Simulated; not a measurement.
# SiC: O on a C site

What does O on a C site do to the electrons of SiC? The defect is relaxed in a supercell and its densities are compared with the perfect crystal's.

Computed with an electronic-structure code (DFT PBE, scalar-relativistic, plane waves, PAW, unless a step's input says otherwise).

### 1 The system as given

The structure is cubic, space group F-43m (No. 216). Conventional cell: a = 4.358 Å, b = 4.358 Å, c = 4.358 Å, α = 90.00°, β = 90.00°, γ = 90.00°. Si (site symmetry -43m) has 4 C at 1.89 Å as nearest neighbours. C (site symmetry -43m) is surrounded by 4 Si at 1.89 Å.

Structure file:

```
Si C
1.0
     0.00000    6.53700    6.53700
     6.53700    0.00000    6.53700
     6.53700    6.53700    0.00000
Si C
27 27
Direct
  0.00000 0.00000 0.00000
  0.00000 0.00000 0.33333
  0.00000 0.00000 0.66667
  0.00000 0.33333 0.00000
  0.00000 0.33333 0.33333
  0.00000 0.33333 0.66667
  0.00000 0.66667 0.00000
  0.00000 0.66667 0.33333
  0.00000 0.66667 0.66667
  0.33333 0.00000 0.00000
  0.33333 0.00000 0.33333
  0.33333 0.00000 0.66667
  0.33333 0.33333 0.00000
  0.33333 0.33333 0.33333
  0.33333 0.33333 0.66667
  0.33333 0.66667 0.00000
  0.33333 0.66667 0.33333
  0.33333 0.66667 0.66667
  0.66667 0.00000 0.00000
  0.66667 0.00000 0.33333
  0.66667 0.00000 0.66667
  0.66667 0.33333 0.00000
  0.66667 0.33333 0.33333
  0.66667 0.33333 0.66667
  0.66667 0.66667 0.00000
  0.66667 0.66667 0.33333
  0.66667 0.66667 0.66667
  0.08333 0.08333 0.08333
  0.08333 0.08333 0.41667
  0.08333 0.08333 0.75000
  0.08333 0.41667 0.08333
  0.08333 0.41667 0.41667
  0.08333 0.41667 0.75000
  0.08333 0.75000 0.08333
  0.08333 0.75000 0.41667
  0.08333 0.75000 0.75000
  0.41667 0.08333 0.08333
  0.41667 0.08333 0.41667
  0.41667 0.08333 0.75000
  0.41667 0.41667 0.08333
  0.41667 0.41667 0.41667
  0.41667 0.41667 0.75000
  0.41667 0.75000 0.08333
  0.41667 0.75000 0.41667
  0.41667 0.75000 0.75000
  0.75000 0.08333 0.08333
  0.75000 0.08333 0.41667
  0.75000 0.08333 0.75000
  0.75000 0.41667 0.08333
  0.75000 0.41667 0.41667
  0.75000 0.41667 0.75000
  0.75000 0.75000 0.08333
  0.75000 0.75000 0.41667
  0.75000 0.75000 0.75000
```

The runs take a perfect supercell of 54 atoms; the defect goes to fractional position (0.083, 0.083, 0.083).

### 2 The perfect supercell

Input file input.yaml:

```yaml
crystal:
  lattice:
    - [0.0, 6.537, 6.537]
    - [6.537, 0.0, 6.537]
    - [6.537, 6.537, 0.0]
  atoms:
    - { symbol: Si, position: [0.0, 0.0, 0.0] }
    - { symbol: Si, position: [0.0, 0.0, 0.333333] }
    - { symbol: Si, position: [0.0, 0.0, 0.666667] }
    - { symbol: Si, position: [0.0, 0.333333, 0.0] }
    - { symbol: Si, position: [0.0, 0.333333, 0.333333] }
    - { symbol: Si, position: [0.0, 0.333333, 0.666667] }
    - { symbol: Si, position: [0.0, 0.666667, 0.0] }
    - { symbol: Si, position: [0.0, 0.666667, 0.333333] }
    - { symbol: Si, position: [0.0, 0.666667, 0.666667] }
    - { symbol: Si, position: [0.333333, 0.0, 0.0] }
    - { symbol: Si, position: [0.333333, 0.0, 0.333333] }
    - { symbol: Si, position: [0.333333, 0.0, 0.666667] }
    - { symbol: Si, position: [0.333333, 0.333333, 0.0] }
    - { symbol: Si, position: [0.333333, 0.333333, 0.333333] }
    - { symbol: Si, position: [0.333333, 0.333333, 0.666667] }
    - { symbol: Si, position: [0.333333, 0.666667, 0.0] }
    - { symbol: Si, position: [0.333333, 0.666667, 0.333333] }
    - { symbol: Si, position: [0.333333, 0.666667, 0.666667] }
    - { symbol: Si, position: [0.666667, 0.0, 0.0] }
    - { symbol: Si, position: [0.666667, 0.0, 0.333333] }
    - { symbol: Si, position: [0.666667, 0.0, 0.666667] }
    - { symbol: Si, position: [0.666667, 0.333333, 0.0] }
    - { symbol: Si, position: [0.666667, 0.333333, 0.333333] }
    - { symbol: Si, position: [0.666667, 0.333333, 0.666667] }
    - { symbol: Si, position: [0.666667, 0.666667, 0.0] }
    - { symbol: Si, position: [0.666667, 0.666667, 0.333333] }
    - { symbol: Si, position: [0.666667, 0.666667, 0.666667] }
    - { symbol: C, position: [0.083333, 0.083333, 0.083333] }
    - { symbol: C, position: [0.083333, 0.083333, 0.416667] }
    - { symbol: C, position: [0.083333, 0.083333, 0.75] }
    - { symbol: C, position: [0.083333, 0.416667, 0.083333] }
    - { symbol: C, position: [0.083333, 0.416667, 0.416667] }
    - { symbol: C, position: [0.083333, 0.416667, 0.75] }
    - { symbol: C, position: [0.083333, 0.75, 0.083333] }
    - { symbol: C, position: [0.083333, 0.75, 0.416667] }
    - { symbol: C, position: [0.083333, 0.75, 0.75] }
    - { symbol: C, position: [0.416667, 0.083333, 0.083333] }
    - { symbol: C, position: [0.416667, 0.083333, 0.416667] }
    - { symbol: C, position: [0.416667, 0.083333, 0.75] }
    - { symbol: C, position: [0.416667, 0.416667, 0.083333] }
    - { symbol: C, position: [0.416667, 0.416667, 0.416667] }
    - { symbol: C, position: [0.416667, 0.416667, 0.75] }
    - { symbol: C, position: [0.416667, 0.75, 0.083333] }
    - { symbol: C, position: [0.416667, 0.75, 0.416667] }
    - { symbol: C, position: [0.416667, 0.75, 0.75] }
    - { symbol: C, position: [0.75, 0.083333, 0.083333] }
    - { symbol: C, position: [0.75, 0.083333, 0.416667] }
    - { symbol: C, position: [0.75, 0.083333, 0.75] }
    - { symbol: C, position: [0.75, 0.416667, 0.083333] }
    - { symbol: C, position: [0.75, 0.416667, 0.416667] }
    - { symbol: C, position: [0.75, 0.416667, 0.75] }
    - { symbol: C, position: [0.75, 0.75, 0.083333] }
    - { symbol: C, position: [0.75, 0.75, 0.416667] }
    - { symbol: C, position: [0.75, 0.75, 0.75] }
basis:
  ecutwfc: 420
  fft_grid_basis: typed
kpoints:
  mp_grid: { grid: [2, 2, 2] }
hamiltonian:
  xc: pbe
  pseudopotentials: { kind: paw }
scf:
  occupations: { method: gaussian, width: 0.05 }
output:
  forces: true
  stress: false
  eigenvalues: true
  bader: false
  write_density: true
  volumetric_format: npy
```

Run with:

```
> dft run input.yaml --threads 4 --pin off --max-ram 10240MiB --backend cpu --events-out ev --progress --plain --runs-dir out
```

The log of the run, shortened:

```text
Warning: the atoms were moved onto the symmetric positions of the space group found under crystal.symmetry.tolerance 1.0e-5 (fractional; no operation is sought that the atoms, as they stand in a round, miss by more than twice it, and no atom is moved by as much as it), and the run uses [...]
Warning: RAYON_NUM_THREADS=4 ignored (pool sized by the plan → 4); use --threads N
[...]
Pseudopotentials: kind: paw
Pseudopotential: Si, paw, valence charge 4, recommended cutoff 420 eV (normal), Si.paw
Pseudopotential: C, paw, valence charge 4, recommended cutoff 420 eV (normal), C.paw
Functional definition: PBE
[...]
Crystal: 54 atoms, lattice volume = 558.683 Å³
Basis set: ecut = 420 eV, 10969 PW (Γ), exchange–correlation on 128×128×128 points (8 copies of the dense FFT grid, shifted against one another)
[...]
k-points: 3 of 8
[...]
SCF iter   1: F=—  HF=-23952.952228 eV  |F-HF|=—  |Δ(HF+E_count)|=         —  Δρ=1.66e-3  dr2=1.30e-2  ethr=1.77e-3  ⟨swp⟩=6.0  Hψ=2235  notcnv=0  defer=33
[...]
SCF iter   6: F=-23952.955833 eV  HF=-23952.955833 eV  |F-HF|=8.55e-10  |Δ(HF+E_count)|=   3.90e-7  Δρ=7.92e-7  dr2=3.63e-9  ethr=4.63e-11  ⟨swp⟩=8.3  Hψ=1463  notcnv=0
[...]
SCF converged after 6 iterations
Free energy (F): -23952.955833 eV
[...]
E sigma→0 (E₀):  -23952.955833 eV
Fermi energy:    10.163859 eV
[...]
--- Forces (eV/Å), atoms counted from 1 ---
  atom   1  Si     0.00000000    -0.00000000    -0.00000000
  atom   2  Si     0.00000000    -0.00000000     0.00000000
  atom   3  Si     0.00000000    -0.00000000    -0.00000000
  atom   4  Si     0.00000000    -0.00000000     0.00000000
  atom   5  Si     0.00000000    -0.00000000     0.00000000
  atom   6  Si     0.00000000    -0.00000000     0.00000000
  atom   7  Si     0.00000000    -0.00000000     0.00000000
  atom   8  Si     0.00000000     0.00000000     0.00000000
[...]
--- Band table (eV) ---
[...]
```

It took 1.8 s on 4 threads of AMD EPYC 9R45 (Zen 5), shared host; peak memory 1.7 GiB.

### 3 Relaxing the defect cell


Input file input.yaml:

```yaml
crystal:
  lattice:
    - [0.0, 6.537, 6.537]
    - [6.537, 0.0, 6.537]
    - [6.537, 6.537, 0.0]
  atoms:
    - { symbol: Si, position: [-0.0012772058, 0.0022758048, 0.0029894879], spin: 0.5 }
    - { symbol: Si, position: [-0.0020337212, 6.4265e-06, 0.3389323395], spin: 0.5 }
    - { symbol: Si, position: [0.0, 0.0, 0.666667] }
    - { symbol: Si, position: [-0.0038491135, 0.3310450319, -0.0010333027], spin: 0.5 }
    - { symbol: Si, position: [0.0, 0.333333, 0.333333] }
    - { symbol: Si, position: [0.0, 0.333333, 0.666667] }
    - { symbol: Si, position: [0.0, 0.666667, 0.0] }
    - { symbol: Si, position: [0.0, 0.666667, 0.333333] }
    - { symbol: Si, position: [0.0, 0.666667, 0.666667] }
    - { symbol: Si, position: [0.3253088933, 0.0054022226, -0.0036390119], spin: 0.5 }
    - { symbol: Si, position: [0.333333, 0.0, 0.333333] }
    - { symbol: Si, position: [0.333333, 0.0, 0.666667] }
    - { symbol: Si, position: [0.333333, 0.333333, 0.0] }
    - { symbol: Si, position: [0.333333, 0.333333, 0.333333] }
    - { symbol: Si, position: [0.333333, 0.333333, 0.666667] }
    - { symbol: Si, position: [0.333333, 0.666667, 0.0] }
    - { symbol: Si, position: [0.333333, 0.666667, 0.333333] }
    - { symbol: Si, position: [0.333333, 0.666667, 0.666667] }
    - { symbol: Si, position: [0.666667, 0.0, 0.0] }
    - { symbol: Si, position: [0.666667, 0.0, 0.333333] }
    - { symbol: Si, position: [0.666667, 0.0, 0.666667] }
    - { symbol: Si, position: [0.666667, 0.333333, 0.0] }
    - { symbol: Si, position: [0.666667, 0.333333, 0.333333] }
    - { symbol: Si, position: [0.666667, 0.333333, 0.666667] }
    - { symbol: Si, position: [0.666667, 0.666667, 0.0] }
    - { symbol: Si, position: [0.666667, 0.666667, 0.333333] }
    - { symbol: Si, position: [0.666667, 0.666667, 0.666667] }
    - { symbol: O, position: [0.0873978574, 0.0838017218, 0.0818758478], spin: 0.5 }
    - { symbol: C, position: [0.0777805631, 0.0832296328, 0.4195569534] }
    - { symbol: C, position: [0.0806369958, 0.0833525035, 0.7428932678] }
    - { symbol: C, position: [0.0768117657, 0.4135744342, 0.0845974816] }
    - { symbol: C, position: [0.083333, 0.416667, 0.416667] }
    - { symbol: C, position: [0.0851060243, 0.4098672036, 0.7535297253] }
    - { symbol: C, position: [0.0830360548, 0.7511161353, 0.0819378661] }
    - { symbol: C, position: [0.0881620633, 0.7467591802, 0.4156362085] }
    - { symbol: C, position: [0.083333, 0.75, 0.75] }
    - { symbol: C, position: [0.4120651538, 0.0875663743, 0.0867744241] }
    - { symbol: C, position: [0.416667, 0.083333, 0.416667] }
    - { symbol: C, position: [0.4122294157, 0.0788507208, 0.7528973886] }
    - { symbol: C, position: [0.416667, 0.416667, 0.083333] }
    - { symbol: C, position: [0.416667, 0.416667, 0.416667] }
    - { symbol: C, position: [0.416667, 0.416667, 0.75] }
    - { symbol: C, position: [0.4167630656, 0.7483495224, 0.0863005274] }
    - { symbol: C, position: [0.416667, 0.75, 0.416667] }
    - { symbol: C, position: [0.416667, 0.75, 0.75] }
    - { symbol: C, position: [0.7509705714, 0.0907430477, 0.0810157447] }
    - { symbol: C, position: [0.7555174307, 0.0799024776, 0.4176894775] }
    - { symbol: C, position: [0.75, 0.083333, 0.75] }
    - { symbol: C, position: [0.7453285161, 0.4220663131, 0.0864585686] }
    - { symbol: C, position: [0.75, 0.416667, 0.416667] }
    - { symbol: C, position: [0.75, 0.416667, 0.75] }
    - { symbol: C, position: [0.75, 0.75, 0.083333] }
    - { symbol: C, position: [0.75, 0.75, 0.416667] }
    - { symbol: C, position: [0.75, 0.75, 0.75] }
magnetization:
  spin_polarized: true
basis:
  ecutwfc: 420
  fft_grid_basis: typed
kpoints:
  mp_grid: { grid: [2, 2, 2] }
hamiltonian:
  xc: pbe
  pseudopotentials: { kind: paw }
scf:
  occupations: { method: gaussian, width: 0.05 }
output:
  forces: true
  stress: false
  eigenvalues: false
  bader: false
  write_density: false
  volumetric_format: npy
  populations: true
relax:
  adjacent_minimum: "off"
  max_steps: 25
  f_tol: 0.05
```

Run with:

```
> dft run input.yaml --threads 4 --pin off --max-ram 10240MiB --backend cpu --events-out ev --progress --plain --runs-dir out
```

The log of the run:

```text
settings of this run that can trade accuracy for cost: output.eigenvalues: false. Do not mix this run's numbers with those of runs without the same settings; the input reference describes each key
Warning: RAYON_NUM_THREADS=4 ignored (pool sized by the plan → 4); use --threads N
Engine: dft, x86_64-unknown-linux-gnu
[... 2 set-up lines as earlier in the session ...]
Pseudopotential: O, paw, valence charge 6, recommended cutoff 420 eV (normal), O.paw
[... 2 set-up lines as earlier in the session ...]
  parameter kappa = 0.804
  parameter beta = 0.06672455060314922
  exchange = pbe_x(kappa = kappa, mu = beta*pi^2/3)
  correlation = pbe_c(beta = beta)
Crystal: 54 atoms, lattice volume = 558.683 Å³
Basis set: ecut = 420 eV, 10969 PW (Γ), exchange–correlation on 128×128×128 points (8 copies of the dense FFT grid, shifted against one another)
Bands: 165, of which v1, the nominal top of the filled ones, is band 109 counted from 1 (108 counted from 0)
Symmetry: 1 space group operations
Space group: P1 (ITA 1), of the structure as read, at distance tolerance 8.2e-5 Å
Magnetic group: BNS 1.1 (UNI 1), of the structure as read, at distance tolerance 8.2e-5 Å
k-points: 8
Non-local potential: Si, projectors of the file, l = 0: 2, l = 1: 2, l = 2: 2
Non-local potential: O, projectors of the file, l = 0: 2, l = 1: 2, l = 2: 1
Non-local potential: C, projectors of the file, l = 0: 2, l = 1: 2, l = 2: 1
PAW form: soft (Blöchl's): semilocal exchange-correlation on the pseudo side does not see the compensation charge
PAW one-centre angular grid: Si, 110 points (default); XC on 64 Gauss nodes
PAW one-centre angular grid: O, 110 points (default); XC on 64 Gauss nodes
PAW one-centre angular grid: C, 110 points (default); XC on 64 Gauss nodes
Initial density: superposition of atomic densities (chi_scale 0.1, normalization cell, long waves kept (reshape's long-wave potential 0.47 eV rms))
Starting moments: Σ|m| = 2.5 μB on 5 of 54 sites
Initial wavefunctions: pseudopotential atomic-orbital guess
Functional: x = pbe(κ = 0.804, μ = 0.2195149727645171), c = pbe(β = 0.06672455060314922)
SCF iter   1: F=—  HF=-24324.437053 eV  |F-HF|=—  |Δ(HF+E_count)|=         —  Δρ=8.13e-2 (↑8.13e-2 ↓7.78e-2)  dr2=2.04e2  dr2_m=2.99e-1  M=0.224 μB ∫|m|=0.449 μB  β_m=0.30  ethr=3.10e-3  ⟨swp⟩=6.2  Hψ=11949  notcnv=0  defer=331
preconditioner: auto → Kerker (q_TF=auto, 2.332 Å⁻¹)  [metal: Δε(μ)=0.006 eV  Ē_g=12.946 eV  σ=0.050 eV  W_gap=0.07  n_scr=112 (ndim 8)  ℏωp=23.2 eV  f_vac=0.000  D(μ)=19.87/eV (n_scr^D=168)]
spin=Collinear: Kerker preconditioning applied to the charge; magnetization (m = ρ↑ − ρ↓) channel mixes plain (no charge-response kernel on spin).
SCF iter   2: F=—  HF=-24290.171433 eV  |F-HF|=—  |Δ(HF+E_count)|=    3.43e1  Δρ=4.91e-2 (↑4.91e-2 ↓4.74e-2)  dr2=8.39e1  dr2_m=1.46e-1  M=0.544 μB ∫|m|=0.652 μB  β_m=0.30  ethr=3.10e-3  ⟨swp⟩=3.1  Hψ=4989  notcnv=0  defer=779
SCF iter   3: F=—  HF=-24268.750715 eV  |F-HF|=—  |Δ(HF+E_count)|=    2.14e1  Δρ=1.80e-2 (↑1.76e-2 ↓1.80e-2)  dr2=1.03e1  dr2_m=8.57e-2  M=0.002 μB ∫|m|=0.306 μB  β_m=0.30  ethr=3.10e-3  ⟨swp⟩=4.9  Hψ=5041  notcnv=0  defer=776
SCF iter   4: F=—  HF=-24267.182677 eV  |F-HF|=—  |Δ(HF+E_count)|=    1.57e0  Δρ=9.92e-3 (↑9.92e-3 ↓9.17e-3)  dr2=3.49e0  dr2_m=4.67e-2  M=0.000 μB ∫|m|=0.241 μB  β_m=0.30  ethr=3.10e-3  ⟨swp⟩=3.7  Hψ=5379  notcnv=0  defer=775
SCF iter   5: F=—  HF=-24266.553833 eV  |F-HF|=—  |Δ(HF+E_count)|=   6.29e-1  Δρ=5.25e-3 (↑5.25e-3 ↓3.45e-3)  dr2=4.82e-1  dr2_m=2.55e-2  M=0.000 μB ∫|m|=0.192 μB  β_m=0.30  ethr=1.60e-3  ⟨swp⟩=5.1  Hψ=4281  notcnv=0  defer=782
SCF iter   6: F=—  HF=-24266.496556 eV  |F-HF|=—  |Δ(HF+E_count)|=   5.73e-2  Δρ=3.17e-3 (↑2.95e-3 ↓3.17e-3)  dr2=1.57e-1  dr2_m=1.39e-2  M=0.000 μB ∫|m|=0.146 μB  β_m=0.30  ethr=2.21e-4  ⟨swp⟩=3.4  Hψ=4820  notcnv=0  defer=800
[... 127 lines left out ...]
    - { symbol: Si, position: [0.6660377026882859, 0.6665524552306014, 0.6667523288538081] }
    - { symbol: O, position: [0.08296275628259805, 0.08339378890920399, 0.08334143682628486] }
    - { symbol: C, position: [0.08340420413143966, 0.08392346024310464, 0.41593832826512933] }
    - { symbol: C, position: [0.08340787501506679, 0.08392183877280439, 0.7500343885305811] }
    - { symbol: C, position: [0.0833929130481085, 0.41572396260456634, 0.0841136906548737] }
    - { symbol: C, position: [0.08304081317792686, 0.41663209873167806, 0.4168041251298466] }
    - { symbol: C, position: [0.08340265704250449, 0.4157202487227325, 0.7500522263404115] }
    - { symbol: C, position: [0.08340070981118464, 0.7498731906182496, 0.08411347544258874] }
    - { symbol: C, position: [0.08340337315058266, 0.7498339328228907, 0.41594004312439287] }
    - { symbol: C, position: [0.08335722775256182, 0.7498363423388978, 0.7500595979368897] }
    - { symbol: C, position: [0.4151789746257376, 0.08391669218578499, 0.0841127015209639] }
    - { symbol: C, position: [0.41612657371575146, 0.08354224714920608, 0.41679549537716587] }
    - { symbol: C, position: [0.41519432356712915, 0.0839139312646606, 0.7500726879750104] }
    - { symbol: C, position: [0.41612657185749347, 0.4166312414500276, 0.0837055526496987] }
    - { symbol: C, position: [0.4161187757193589, 0.4166279275073235, 0.41681057397118493] }
    - { symbol: C, position: [0.41599768737498766, 0.41651963394953306, 0.750377925648999] }
    - { symbol: C, position: [0.4151876844500987, 0.7498837910663038, 0.08411842716588824] }
    - { symbol: C, position: [0.4159933120565035, 0.7501899306137824, 0.41672772239232325] }
    - { symbol: C, position: [0.41599956202703936, 0.7502044437700062, 0.7503784840698122] }
    - { symbol: C, position: [0.7493800220376715, 0.0839161556385225, 0.08410431477878244] }
    - { symbol: C, position: [0.7493238814104357, 0.08390930178078798, 0.4159546974171133] }
    - { symbol: C, position: [0.7493072896255389, 0.08388960831753434, 0.7500628693425713] }
    - { symbol: C, position: [0.7493637976161102, 0.41572046674934005, 0.08411011790297218] }
    - { symbol: C, position: [0.7496780317989482, 0.4165117739819066, 0.41672155137421585] }
    - { symbol: C, position: [0.7496835294484866, 0.41652397035037014, 0.7503726517858501] }
    - { symbol: C, position: [0.7493082372542207, 0.7498494451871237, 0.0841102971146167] }
    - { symbol: C, position: [0.7496810964615358, 0.750195176768247, 0.4167181382431877] }
    - { symbol: C, position: [0.7493112853627119, 0.7498338819440159, 0.7500658708169415] }
--- Löwdin populations: 54 sites ---
  site symbol       q [e]    m [muB]
     0     Si      2.9443    -0.0000
     1     Si      2.9455    -0.0000
     2     Si      2.9506    -0.0000
     3     Si      2.9443    -0.0000
     4     Si      2.9457    -0.0000
     5     Si      2.9457    -0.0000
     6     Si      2.9506    -0.0000
     7     Si      2.9456    -0.0000
     8     Si      2.9506    -0.0000
     9     Si      2.9439     0.0000
    10     Si      2.9456     0.0000
    11     Si      2.9457    -0.0000
    12     Si      2.9457     0.0000
    13     Si      2.9432    -0.0000
    14     Si      2.9457    -0.0000
    15     Si      2.9457     0.0000
    16     Si      2.9457     0.0000
    17     Si      2.9491     0.0000
    18     Si      2.9506     0.0000
    19     Si      2.9457    -0.0000
    20     Si      2.9506     0.0000
    21     Si      2.9457    -0.0000
    22     Si      2.9457    -0.0000
    23     Si      2.9491    -0.0000
    24     Si      2.9506     0.0000
    25     Si      2.9491    -0.0000
    26     Si      2.9491    -0.0000
    27      O      6.6763    -0.0000
    28      C      4.9755    -0.0000
    29      C      4.9756     0.0000
    30      C      4.9756     0.0000
    31      C      4.9814     0.0000
    32      C      4.9756     0.0000
    33      C      4.9756     0.0000
    34      C      4.9755    -0.0000
    35      C      4.9842     0.0000
    36      C      4.9756    -0.0000
    37      C      4.9814    -0.0000
    38      C      4.9757     0.0000
    39      C      4.9814    -0.0000
    40      C      4.9814     0.0000
    41      C      4.9855     0.0000
    42      C      4.9756    -0.0000
    43      C      4.9855     0.0000
    44      C      4.9855     0.0000
    45      C      4.9755     0.0000
    46      C      4.9755    -0.0000
    47      C      4.9843     0.0000
    48      C      4.9755     0.0000
    49      C      4.9855    -0.0000
    50      C      4.9855    -0.0000
    51      C      4.9842     0.0000
    52      C      4.9855    -0.0000
    53      C      4.9843     0.0000
  spilling = 0.010422 (of n_electrons = 218.000000)
settings of this run that can trade accuracy for cost: output.eigenvalues: false. Do not mix this run's numbers with those of runs without the same settings; the input reference describes each key
```

Wall time 48 s (4 threads of AMD EPYC 9R45 (Zen 5), shared host); peak memory 3 GiB.

```tsv
step	energy from step 1 (eV)	largest force component (eV/Å)
1	0.000	3.602
2	-1.028	1.879
3	-1.424	0.087
4	-1.430	0.007
```

(Part 1 of 3 ends here.)
